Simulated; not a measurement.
CdHgSe2: equation of state with PBE

CdHgSe2:

```
Hg Cd Se
1.0
     4.36423    0.00000    0.00000
     0.00000    4.36423    0.00000
     0.00000    0.00000    6.15924
Hg Cd Se
1 1 2
Direct
  0.00000 0.00000 0.00000
  0.50000 0.50000 0.50000
  0.50000 0.00000 0.74699
  0.00000 0.50000 0.25301
```

The cell comes from a database or a generator and needn't be the stable form of this composition.

```yaml
Program: an electronic-structure code
Task: equation of state
Functional: PBE
Potentials_or_basis: built-in PAW
Cutoff: 420 eV
Density_cutoff: 1680 eV
k_mesh: 6 × 6 × 5
Occupations: fermi-dirac, width 0.05 eV
Spin: no spin polarisation
```

* Equilibrium volume: 30.22 Å³/atom
* Bulk modulus at fixed shape and positions: 43 GPa
* Pressure derivative of the bulk modulus: 4.8

Energy against volume, from the lowest point:
| volume (Å³/atom) | energy (meV/atom) |
| --- | --- |
| 27.568 | 37.27 |
| 28.155 | 21.53 |
| 28.741 | 10.40 |
| 29.328 | 3.39 |
| 29.915 | 0.06 |
| 30.501 | 0.00 |
| 31.088 | 2.87 |

All runs of the series together: 34 s on 2 threads of AMD EPYC 7B13 (Zen 3), with other jobs on the host.

Caveat: the cell was scaled at fixed shape and fractional positions, which overstates the stiffness of a crystal with free parameters, most of all of layers and chains. Spin-orbit coupling is left out, which matters for the levels of Hg.
